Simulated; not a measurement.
A run of the program is set up as follows.

input.yaml

```yaml
crystal:
  lattice:
    - [3.822632, 0.0, 0.0]
    - [0.0, 3.822632, 0.0]
    - [0.0, 0.0, 3.822632]
  atoms:
    - { symbol: La, position: [0.0, 0.0, 0.0] }
    - { symbol: O, position: [0.0, 0.5, 0.5] }
    - { symbol: O, position: [0.5, 0.0, 0.5] }
    - { symbol: O, position: [0.5, 0.5, 0.0] }
    - { symbol: Li, position: [0.5, 0.5, 0.5] }
hamiltonian:
  xc: pbesol
  pseudopotentials: { kind: paw_fr }
magnetization:
  noncollinear: true
  spin_orbit: true
kpoints:
  mp_grid: { grid: [7, 7, 7] }
  band_path:
    path:
      - [[0.0, 0.0, 0.0], [0.0, 0.5, 0.0], [0.5, 0.5, 0.0], [0.0, 0.0, 0.0], [0.5, 0.5, 0.5], [0.0, 0.5, 0.0]]
      - [[0.5, 0.5, 0.0], [0.5, 0.5, 0.5]]
    npoints: 14
scf:
  occupations: { method: fermi_dirac, width: 0.05 }
  n_extra_bands: 12
output:
  forces: true
  stress: true
  eigenvalues: true
  fatbands: false
```

Potentials or basis: built-in PAW.

Launch:

```bash
$ dft run input.yaml --threads 2 --pin off --max-ram 5632MiB --backend cpu --events-out ev --progress --plain --runs-dir out
```

Question: Predict the pressure.

Answer: -8.1 GPa.

Question: Estimate the band gap on the k mesh.

Answer: None (metal or under the smearing width).

Levels at the corners of the path, in eV from the Fermi level:
```
point  band 26  band 27  band 28  band 29  band 30  band 31  band 32  band 33  band 34  band 35
    Γ    -1.16    -1.14    -1.14     0.27     0.27     0.38     0.38     0.38     0.38     3.75
    X    -1.26    -1.23    -1.23    -1.16    -1.16    -0.40    -0.40    -0.38    -0.38     4.36
    M    -1.96    -1.07    -1.07    -0.93    -0.93     0.08     0.08     0.15     0.15     4.34
    Γ    -1.16    -1.14    -1.14     0.27     0.27     0.38     0.38     0.38     0.38     3.75
    R     0.09     0.11     0.11     0.11     0.11     0.18     0.18     0.18     0.18     4.46
    X    -1.26    -1.23    -1.23    -1.16    -1.16    -0.40    -0.40    -0.38    -0.38     4.36
    M    -1.96    -1.07    -1.07    -0.93    -0.93     0.08     0.08     0.15     0.15     4.34
    R     0.09     0.11     0.11     0.11     0.11     0.18     0.18     0.18     0.18     4.46
```

Caveat: the pressure holds a Pulay correction of +0.7 GPa for the finite cutoff; the PAW data sets come from PBE, with cores solved anew for the run's functional, which leaves a small shift of forces and pressure.

Timing: the PBEsol band structure with spin-orbit coupling behind this (5 atoms in its input) took 22 s of wall time on 2 threads of Arm Neoverse V1, with a peak memory of 0.54 GiB. The host was shared with other jobs. The program was a development build.
